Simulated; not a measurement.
**Ga2S3: lattice vibrations and screening**

The task, for Ga2S3: relax to small forces and stress, get the zone-centre modes and read the electric field gradients at the nuclei.

Computed with an electronic-structure code (DFT PBE, scalar-relativistic, plane waves, PAW, unless a step's input says otherwise).

1 further run of the same task is left out (set aside as unsound or not needed).

**Measured values to compare with.**

Q: What are the cell dimensions?
A: Ga₂S₃ recovered from a slowly cooled 2NaCl–Ga₂S₃ melt by dissolving the salt in water has a monoclinic angle β of 121.189(3)° at room temperature, with axes of 11.1269(7) Å (a), 6.4121(4) Å (b) and 7.0378(4) Å (c), from a LeBail fit to powder X-ray data [2]. Rietveld refinement of ground, melt-grown material gives a = 11.1172 Å [1]. The two values of a differ by about 0.01 Å, more than the fit uncertainty given in [2]. Thermal expansion and zero-point motion make the room-temperature cell slightly larger than a static one.

Q: What are the heat capacity and entropy?
A: At 298.15 K and 0.1 MPa, calorimetry on the melt-grown powder gives Cp = 112.6 ± 1.1 J/(K mol) per formula unit, and the entropy derived from the heat capacities is 142.8 ± 1.4 J/(K mol) [1]. Both uncertainties are expanded ones (k = 2) [1].

Q: Where are the main Raman peaks?
A: The strongest lies at 237 cm⁻¹ in a room-temperature spectrum of crystalline α-Ga₂S₃ excited at 785 nm [3], and at 235 cm⁻¹ in powder excited at 532 nm, where it is assigned to an A₁ mode [1]. An earlier value, quoted in [3], is 233 cm⁻¹. The crystal has a further peak at 390 cm⁻¹ [3].

Q: What is known of the band edges?
A: A spin-coated thiolate precursor annealed at 400 °C on glass gives a film with an optical gap of 3.26 eV, read from the absorption onset [4]. Photoemission from a film on gold puts the valence band edge 7.4 eV below vacuum [4]. Comparison with the Cc crystal assumes that the films share its structure. Electron–hole attraction and lattice vibrations both lower the onset relative to a static quasiparticle gap.

Sources

[1] "Heat Capacity of Indium or Gallium Sesqui-Chalcogenides" (2024, doi:10.3390/ma17020361)
[2] "Rigidity‐Driven Structural Isomers in the NaCl–Ga2S3 System: Implications for Energy Storage" (2024, doi:10.1002/smsc.202400371)
[3] "Local motifs in GeS$_2$-Ga$_2$S$_3$ glasses" (2016, arXiv:1602.07606)
[4] "Clean thermal decomposition of tertiary-alkyl metal thiolates to metal sulfides: environmentally-benign, non-polar inks for solution-processed chalcopyrite solar cells" (2016, doi:10.1038/srep36608)

The values used for the comparison:

“Heat Capacity of Indium or Gallium Sesqui-Chalcogenides”, 2024, pmc:10817357 reports, for a powder of Ga2S3: Raman line 235 cm⁻¹.

How close the calculation comes is told below.

### Step 1. The structure to begin with

It takes space group Cc (No. 9, monoclinic). Conventional cell: a = 11.437 Å, b = 6.549 Å, c = 7.126 Å, α = 90.00°, β = 121.10°, γ = 90.00°. Around Ga (site symmetry 1) lie 4 S at 2.22 to 2.36 Å. Ga (site symmetry 1) has 4 S at 2.23 to 2.36 Å as nearest neighbours. Around S (site symmetry 1) lie 2 Ga at 2.22 to 2.23 Å. S (site symmetry 1) has 3 Ga at 2.34 to 2.35 Å as nearest neighbours. S (site symmetry 1) has 3 Ga at 2.34 to 2.36 Å as nearest neighbours.

As a file:

```
Ga S
1.0
     5.71838   -3.27475    0.02856
     5.71838    3.27475    0.02856
    -3.71092    0.00000    6.08336
Ga S
4 6
Direct
  0.63899 0.44347 0.12669
  0.44347 0.63899 0.62669
  0.26552 0.13591 0.11649
  0.13591 0.26552 0.61649
  0.90834 0.09175 0.97945
  0.09175 0.90834 0.47945
  0.42388 0.25181 0.49994
  0.25181 0.42388 0.99994
  0.58058 0.75833 0.01025
  0.75833 0.58058 0.51025
```

This cell was relaxed beforehand with the same method: volume 22.85 Å³/atom, gap on the mesh 1.68 eV.

### Step 2. Relaxing to 0.001 eV/Å

Response runs need a geometry at rest under their own mesh and occupations; hence this stricter relaxation.

File input.yaml:

```yaml
crystal:
  lattice:
    - [5.7183826344, -3.2747478652, 0.0285630321]
    - [5.7183826344, 3.2747478652, 0.0285630321]
    - [-3.7109156732, 0.0, 6.083359675]
  atoms:
    - { symbol: Ga, position: [0.6389868053, 0.4434702013, 0.1266873621] }
    - { symbol: Ga, position: [0.4434702013, 0.6389868053, 0.6266873621] }
    - { symbol: Ga, position: [0.2655150879, 0.1359072572, 0.1164869173] }
    - { symbol: Ga, position: [0.1359072572, 0.2655150879, 0.6164869173] }
    - { symbol: S, position: [0.9083428536, 0.0917528564, 0.9794522501] }
    - { symbol: S, position: [0.0917528564, 0.9083428536, 0.4794522501] }
    - { symbol: S, position: [0.423881108, 0.2518059241, 0.4999364386] }
    - { symbol: S, position: [0.2518059241, 0.423881108, 0.9999364386] }
    - { symbol: S, position: [0.580583272, 0.758334634, 0.0102470318] }
    - { symbol: S, position: [0.758334634, 0.580583272, 0.5102470318] }
basis:
  ecutwfc: 420
kpoints:
  mp_grid: { grid: [6, 6, 6] }
hamiltonian:
  xc: pbe
scf:
  occupations: { method: fixed }
output:
  forces: true
  stress: true
  eigenvalues: true
relax:
  adjacent_minimum: "off"
  f_tol: 0.001
  max_steps: 60
  cell: { stress_tol: 0.01 }
```

On the command line:

```sh
$ dft run input.yaml --threads 8 --pin off --max-ram 22528MiB --backend cpu --events-out ev --progress --plain --runs-dir out
```

Log:

```text
Warning: RAYON_NUM_THREADS=8 ignored (pool sized by the plan → 8); use --threads N
Engine: dft, x86_64-unknown-linux-gnu
Pseudopotentials: kind: paw
Pseudopotential: Ga, paw, valence charge 13, recommended cutoff 420 eV (normal), Ga.paw
Pseudopotential: S, paw, valence charge 6, recommended cutoff 420 eV (normal), S.paw
Functional definition: PBE
  parameter kappa = 0.804
  parameter beta = 0.06672455060314922
  exchange = pbe_x(kappa = kappa, mu = beta*pi^2/3)
  correlation = pbe_c(beta = beta)
Crystal: 10 atoms, lattice volume = 228.531 Å³
Basis set: ecut = 420 eV, 4435 PW (Γ), exchange–correlation on 90×90×96 points (8 copies of the dense FFT grid, shifted against one another)
Bands: 54, of which v1, the nominal top of the filled ones, is band 44 counted from 1 (43 counted from 0)
Symmetry: 2 space group operations
Space group: Cc (ITA 9), of the structure as read, at distance tolerance 6.1e-5 Å
k-points: 68 of 216 (time reversal used)
Non-local potential: Ga, projectors of the file, l = 0: 2, l = 1: 2, l = 2: 3, l = 3: 1
Non-local potential: S, projectors of the file, l = 0: 2, l = 1: 2, l = 2: 2
PAW form: soft (Blöchl's): semilocal exchange-correlation on the pseudo side does not see the compensation charge
PAW one-centre angular grid: Ga, 590 points (default); XC on 64 Gauss nodes
PAW one-centre angular grid: S, 110 points (default); XC on 64 Gauss nodes
Initial density: superposition of atomic densities (neutral atoms: chi_scale 0, normalization atom), corrected by the library's trained network
Initial wavefunctions: pseudopotential atomic-orbital guess
Functional: x = pbe(κ = 0.804, μ = 0.2195149727645171), c = pbe(β = 0.06672455060314922)
SCF iter   1: F=—  HF=-20551.147436 eV  |F-HF|=—  |Δ(HF+E_count)|=         —  Δρ=8.53e-4  dr2=1.46e-3  ethr=1.77e-3  ⟨swp⟩=5.0  Hψ=11873  notcnv=0  defer=483
preconditioner: auto → Resta (q_TF=auto, 2.327 Å⁻¹)  ε∞=3.8  [insulator: Δε(μ)=1.663 eV  Ē_g=13.717 eV  n_scr=58 (ndim 8)  ℏωp=23.0 eV  f_vac=0.038  ε∞_Penn≈3.8]
SCF iter   2: F=—  HF=-20551.149179 eV  |F-HF|=—  |Δ(HF+E_count)|=   1.74e-3  Δρ=4.86e-4  dr2=4.62e-4  ethr=1.66e-6  ⟨swp⟩=2.1  Hψ=7430  notcnv=0  defer=544
SCF iter   3: F=—  HF=-20551.149612 eV  |F-HF|=—  |Δ(HF+E_count)|=   4.33e-4  Δρ=1.25e-4  dr2=3.51e-5  ethr=5.25e-7  ⟨swp⟩=2.0  Hψ=5048  notcnv=0  defer=544
SCF iter   4: F=—  HF=-20551.149540 eV  |F-HF|=—  |Δ(HF+E_count)|=   7.16e-5  Δρ=5.00e-5  dr2=5.90e-6  ethr=3.99e-8  ⟨swp⟩=2.0  Hψ=6272  notcnv=0  defer=432
SCF iter   5: F=—  HF=-20551.149544 eV  |F-HF|=—  |Δ(HF+E_count)|=   3.65e-6  Δρ=2.77e-5  dr2=1.32e-6  ethr=6.70e-9  ⟨swp⟩=2.0  Hψ=6272  notcnv=0  defer=432
SCF iter   6: F=—  HF=-20551.149543 eV  |F-HF|=—  |Δ(HF+E_count)|=   4.27e-7  Δρ=7.20e-6  dr2=1.29e-7  ethr=1.50e-9  ⟨swp⟩=2.0  Hψ=6272  notcnv=0  defer=432
SCF iter   7: F=-20551.149544 eV  HF=-20551.149544 eV  |F-HF|=2.03e-8  |Δ(HF+E_count)|=   1.31e-7  Δρ=2.17e-6  dr2=1.29e-8  ethr=1.14e-10  ⟨swp⟩=11.2  Hψ=19480  notcnv=0
SCF 1 converged in 7 iterations: F = -20551.149544 eV  dr2 = 1.29e-8
relax step   1: F+E_penalty+E_count = -20551.14954355 eV  Δ(F+E_penalty+E_count) = +0.000e0 eV  max|allowed force component| = 2.346e-3 eV/Å  Δτ_max = 0.0000 Å  P = -0.000 GPa  Ω = 228.531 Å³  (7 SCF iters, dr2 threshold 1.00e-7 eV, accepted)
Crystal: 10 atoms, lattice volume = 228.552 Å³
Basis set: ecut = 420 eV, 4439 PW (Γ), exchange–correlation on 90×90×96 points (8 copies of the dense FFT grid, shifted against one another)
Initial density: handed on by an earlier stage of this run
Initial wavefunctions: those handed on with the density
iter 1 solved again at ethr=1.44e-9 eV; its pass at ethr=3.10e-3 eV (dr2=1.27e-6 eV) is discarded
SCF iter   1: F=—  HF=-20551.149604 eV  |F-HF|=—  |Δ(HF+E_count)|=         —  Δρ=3.85e-5  dr2=1.29e-6  ethr=1.44e-9  ⟨swp⟩=2.0  Hψ=13464  notcnv=0  defer=392
preconditioner: auto → Resta (q_TF=auto, 2.327 Å⁻¹)  ε∞=3.8  [insulator: Δε(μ)=1.679 eV  Ē_g=13.716 eV  n_scr=58 (ndim 8)  ℏωp=23.0 eV  f_vac=0.039  ε∞_Penn≈3.8]
SCF iter   2: F=—  HF=-20551.149542 eV  |F-HF|=—  |Δ(HF+E_count)|=   6.21e-5  Δρ=1.92e-5  dr2=3.36e-7  ethr=1.44e-9  ⟨swp⟩=2.8  Hψ=6352  notcnv=0  defer=392
SCF iter   3: F=—  HF=-20551.149542 eV  |F-HF|=—  |Δ(HF+E_count)|=   1.04e-8  Δρ=2.22e-6  dr2=1.49e-8  ethr=3.82e-10  ⟨swp⟩=2.2  Hψ=5927  notcnv=0  defer=392
SCF iter   4: F=—  HF=-20551.149542 eV  |F-HF|=—  |Δ(HF+E_count)|=   2.60e-9  Δρ=1.20e-6  dr2=2.82e-9  ethr=1.69e-11  ⟨swp⟩=2.0  Hψ=6272  notcnv=0  defer=392
SCF iter   5: F=—  HF=-20551.149542 eV  |F-HF|=—  |Δ(HF+E_count)|=  7.17e-10  Δρ=4.10e-7  dr2=4.18e-10  ethr=3.21e-12  ⟨swp⟩=2.0  Hψ=6115  notcnv=0  defer=392
SCF iter   6: F=-20551.149542 eV  HF=-20551.149542 eV  |F-HF|=1.02e-10  |Δ(HF+E_count)|=  1.93e-10  Δρ=1.60e-7  dr2=7.35e-11  ethr=1.00e-12  ⟨swp⟩=7.9  Hψ=18082  notcnv=0
SCF 2 converged in 6 iterations: F = -20551.149542 eV  dr2 = 7.35e-11
relax step   2: F+E_penalty+E_count = -20551.14954226 eV  Δ(F+E_penalty+E_count) = +1.287e-6 eV  max|allowed force component| = 7.599e-4 eV/Å  Δτ_max = 0.0005 Å  P = -0.001 GPa  Ω = 228.552 Å³  energy of the carried Pulay correction = -3.540e-6 eV  (6 SCF iters, dr2 threshold 3.44e-10 eV, accepted)
Initial wavefunctions: pseudopotential atomic-orbital guess (no wavefunctions were taken with the density)
iter 1 solved again at ethr=2.40e-7 eV; its pass at ethr=3.10e-3 eV (dr2=2.11e-4 eV) is discarded
SCF iter   1: F=—  HF=-20551.149536 eV  |F-HF|=—  |Δ(HF+E_count)|=         —  Δρ=3.56e-5  dr2=6.25e-8  ethr=2.40e-7  ⟨swp⟩=3.0  Hψ=19903  notcnv=0  defer=543
eigensolver tolerance schedule: the retry pair's looser diagonalisation over-reported the residual by 3376.68 of it (diagonalisation noise at 0.35 of the residual, at the tolerance the schedule requests for it); recorded, not acted on — ethr = c·dr2/N_el stays at c = 1.0e-1
preconditioner: auto → Resta (q_TF=auto, 2.327 Å⁻¹)  ε∞=3.8  [insulator: Δε(μ)=1.678 eV  Ē_g=13.721 eV  n_scr=58 (ndim 8)  ℏωp=23.0 eV  f_vac=0.039  ε∞_Penn≈3.8]
SCF iter   2: F=—  HF=-20551.149525 eV  |F-HF|=—  |Δ(HF+E_count)|=   1.16e-5  Δρ=1.79e-5  dr2=1.68e-8  ethr=7.10e-11  ⟨swp⟩=3.0  Hψ=7226  notcnv=0  defer=491
SCF iter   3: F=—  HF=-20551.149547 eV  |F-HF|=—  |Δ(HF+E_count)|=   2.21e-5  Δρ=2.26e-6  dr2=2.27e-9  ethr=1.91e-11  ⟨swp⟩=2.0  Hψ=6272  notcnv=0  defer=491
SCF iter   4: F=—  HF=-20551.149547 eV  |F-HF|=—  |Δ(HF+E_count)|=   3.03e-7  Δρ=2.79e-7  dr2=1.44e-10  ethr=2.58e-12  ⟨swp⟩=2.0  Hψ=6272  notcnv=0  defer=491
SCF iter   5: F=—  HF=-20551.149547 eV  |F-HF|=—  |Δ(HF+E_count)|=   1.57e-9  Δρ=1.16e-7  dr2=3.73e-11  ethr=1.00e-12  ⟨swp⟩=1.0  Hψ=3280  notcnv=0  defer=491
SCF iter   6: F=-20551.149547 eV  HF=-20551.149547 eV  |F-HF|=0.00e0  |Δ(HF+E_count)|=  3.64e-12  Δρ=3.21e-8  dr2=1.90e-12  ethr=1.00e-12  ⟨swp⟩=12.0  Hψ=22608  notcnv=0
SCF 3 converged in 6 iterations: F = -20551.149547 eV  dr2 = 1.90e-12
relax step   3: F+E_penalty+E_count = -20551.14954711 eV  Δ(F+E_penalty+E_count) = -4.850e-6 eV  max|allowed force component| = 7.600e-4 eV/Å  Δτ_max = 0.0000 Å  P = -0.001 GPa  Ω = 228.552 Å³  stress off target by 3.66e-3 GPa  SCF on the basis re-selected at this cell (its energy is not comparable with the rows above)  (6 SCF iters)
basis re-selected at this cell: Δ(F+E_penalty+E_count) = -4.850e-6 eV, ΔP = -0.000 GPa vs the last step (what re-selecting the basis moved, of the pressure what is left beyond the Pulay correction that the steps carried, after the strain that the cell walked since its last selection, with what the two solves' SCF thresholds leave and, on support functions, any second-order correction that the steps lacked; it is no measure of the basis error at this ecutwfc). This SCF's stress stands 3.66e-3 GPa from its target on what of the cell is left free (relax.cell.stress_tol is 1.00e-2 GPa) and its largest allowed force component is 7.60e-4 eV/Å (relax.f_tol is 1.00e-3 eV/Å): within both
SCF converged after 6 iterations
Free energy (F): -20551.149547 eV
Harris-Foulkes:  -20551.149547 eV  (|F-HF|=0.00e0)
Internal energy: -20551.149547 eV  (E = F + TS)
E sigma→0 (E₀):  -20551.149547 eV
Fermi energy:    4.905498 eV
--- Per-component energies (eV) ---
  E_band       = -410.999427
  E_kinetic    = 1097.425189
  E_local      = -10364.544131  (includes V_loc(G=0)·N_el)
  E_nonlocal   = 1879.438250
  E_hartree    = 4709.900872
  E_xc         = -853.747703
  E_vxc        = -749.831192  (∫ρ·V_xc dr)
  E_paw        = -11568.161186  (= ΣΔE_a)
  E_vpaw       = -1693.288938  (= ΣTr[D̂ρ^β])
  E_aug_tail   = -0.000444  (compensation charges beyond the density's cutoff)
  E_ewald      = -5451.460393
  E_smearing   = -0.000000  (= −TS)
  E_closure    = 0.000000  (closes the sum)
  Σ components = -20551.149547   (vs F -20551.149547, Δ=0.00e0)
--- Forces (eV/Å), atoms counted from 1 ---
  atom   1  Ga    -0.00030378     0.00010912     0.00044102
  atom   2  Ga    -0.00030378    -0.00010912     0.00044102
  atom   3  Ga    -0.00044607     0.00033391    -0.00015257
  atom   4  Ga    -0.00044607    -0.00033391    -0.00015257
  atom   5  S      0.00075999    -0.00051949    -0.00012288
  atom   6  S      0.00075999     0.00051949    -0.00012288
  atom   7  S      0.00032269     0.00006043    -0.00022301
  atom   8  S      0.00032269    -0.00006043    -0.00022301
  atom   9  S     -0.00033292    -0.00041588     0.00005757
  atom  10  S     -0.00033292     0.00041588     0.00005757
  max |Σ_I F_I| component: 2.66e-7 eV/Å
--- Stress (GPa, compression-positive) ---
       -0.002762      -0.000000      -0.001242
       -0.000000       0.002055      -0.000000
       -0.001242      -0.000000      -0.001952
  P = ⅓ Tr σ = -0.0009 GPa (-0.009 kbar)
--- Band table (eV; the first three rows and the last of 68) ---
  k-point 0: bands = ["-9.9834", "-9.9589", "-9.9561", "-9.9310", "-9.8820", "-9.7484", "-9.7435", "-9.7371", "-9.7234", "-9.7226", "-9.7040", "-9.6900", "-9.6653", "-9.6558", "-9.6471", "-9.6470", "-9.6429", "-9.6394", "-9.6359", "-9.6305", "-8.8731", "-7.2749", "-7.1170", "-7.1136", "-6.5141", "-6.4218", "-2.0255", "-1.9205", "-1.6649", "0.7184", "0.8985", "0.9335", "1.4749", "1.6753", "1.6826", "2.3037", "2.5132", "2.9437", "3.3659", "3.6287", "3.8750", "4.1981", "4.3938", "4.9055", "6.5840", "7.2273", "7.8456", "8.2104", "9.3134", "9.7541", "10.0847", "10.3791", "10.4768", "10.6561"]
  k-point 1: bands = ["-9.9792", "-9.9603", "-9.9562", "-9.9323", "-9.8784", "-9.7617", "-9.7477", "-9.7365", "-9.7254", "-9.7239", "-9.7023", "-9.6906", "-9.6654", "-9.6573", "-9.6469", "-9.6467", "-9.6415", "-9.6396", "-9.6363", "-9.6297", "-8.7850", "-7.4301", "-7.1195", "-7.1171", "-6.4910", "-6.4240", "-1.9695", "-1.8806", "-1.4136", "0.5949", "0.9406", "1.1582", "1.1659", "1.6962", "1.9012", "1.9527", "2.3870", "2.9139", "3.3618", "3.6174", "3.8819", "4.0504", "4.3579", "4.7210", "7.0111", "7.2707", "8.0299", "8.3019", "8.8360", "10.0399", "10.2772", "10.3040", "10.5773", "10.9058"]
  k-point 2: bands = ["-9.9705", "-9.9633", "-9.9539", "-9.9367", "-9.8659", "-9.8018", "-9.7454", "-9.7366", "-9.7288", "-9.7259", "-9.6988", "-9.6924", "-9.6650", "-9.6604", "-9.6454", "-9.6454", "-9.6409", "-9.6406", "-9.6347", "-9.6294", "-8.5430", "-7.7874", "-7.1247", "-7.1238", "-6.4586", "-6.4298", "-1.8412", "-1.7884", "-0.7704", "0.5231", "0.7068", "0.8387", "1.4321", "1.6602", "1.6787", "2.0322", "2.4135", "2.4676", "3.2223", "3.6059", "3.7873", "3.8684", "4.2942", "4.5140", "7.4803", "7.6110", "8.4997", "8.5159", "8.7290", "9.5740", "10.0661", "10.5952", "10.5982", "10.8777"]
  k-point 67: bands = ["-9.9727", "-9.9727", "-9.9291", "-9.9291", "-9.8635", "-9.8635", "-9.7302", "-9.7302", "-9.7197", "-9.7197", "-9.7007", "-9.7007", "-9.6649", "-9.6649", "-9.6505", "-9.6505", "-9.6375", "-9.6375", "-9.6302", "-9.6302", "-8.0718", "-8.0718", "-7.2194", "-7.2194", "-6.5280", "-6.5280", "-1.7480", "-1.7480", "-0.3809", "-0.3809", "0.8984", "0.8984", "1.8475", "1.8475", "2.1815", "2.1815", "2.7509", "2.7509", "3.2310", "3.2310", "3.5545", "3.5545", "4.3940", "4.3940", "7.4178", "7.4178", "8.1070", "8.1070", "9.0137", "9.0137", "9.7119", "9.7119", "10.1372", "10.1372"]
--- Relaxed structure (2 steps of the walk, 2 accepted, 1 SCFs on fresh bases) ---
  F+E_penalty+E_count = -20551.14954711 eV   max|allowed force component| = 7.600e-4 eV/Å   (the final SCF, on the basis selected at the relaxed cell)
  cell:  # Å, volume = 228.5520 Å³
    - [5.718662878770003, -3.2746823331952766, 0.028693486571687823]
    - [5.718662878770003, 3.2746823331952766, 0.028693486571687823]
    - [-3.7109601965883936, 0.0, 6.083648160427815]
  atoms:
    - { symbol: Ga, position: [0.6389762610885492, 0.4435203177739453, 0.126703161128048] }
    - { symbol: Ga, position: [0.4435203177739453, 0.6389762610885492, 0.626703161128048] }
    - { symbol: Ga, position: [0.2654728803395334, 0.13590847772243161, 0.11649174886819173] }
    - { symbol: Ga, position: [0.1359084777224316, 0.26547288033953337, 0.6164917488681918] }
    - { symbol: S, position: [0.908301234430628, 0.0917886985525857, 0.9794568160699145] }
    - { symbol: S, position: [0.0917886985525857, 0.908301234430628, 0.4794568160699143] }
    - { symbol: S, position: [0.423797095572209, 0.2518838075697025, 0.49993053467733495] }
    - { symbol: S, position: [0.2518838075697026, 0.42379709557220907, 0.9999305346773351] }
    - { symbol: S, position: [0.5805692768215085, 0.7583619499289067, 0.010227739156511319] }
    - { symbol: S, position: [0.7583619499289067, 0.5805692768215085, 0.5102277391565112] }
```

Wall time 40 s (8 threads of AMD EPYC 7R43 (Zen 3), shared host); peak memory 1.2 GiB.

Step by step:

| step | E - E(step 1) (eV/cell) | largest force component (eV/Å) | pressure (GPa) | volume (Å³) |
| --- | --- | --- | --- | --- |
| 1 | 0.0000 | 0.0023 | 0.00 | 228.53 |
| 2 | 0.0000 | 0.0008 | 0.00 | 228.55 |
| 3 | 0.0000 | 0.0008 | 0.00 | 228.55 |

Step 1 is the start. Step 3 repeats the geometry before it on a plane-wave basis chosen anew for that cell, so its energy need not be comparable with the rows above.

Lengths and angles in the start's conventional setting:

|  | before | after | change |
| --- | --- | --- | --- |
| a (Å) | 11.437 | 11.437 | 0.0 % |
| b (Å) | 6.549 | 6.549 | 0.0 % |
| c (Å) | 7.126 | 7.126 | 0.0 % |
| volume (Å³/atom) | 22.85 | 22.86 | 0.0 % |
| shortest distance (Å) | 2.225 | 2.225 | 0.0 % |
| space group (0.01 Å) | Cc | Cc | same |

Forces and stress were held to the start's 2 operations: a distortion of lower symmetry was not tested.

[end of part 1 of 3]
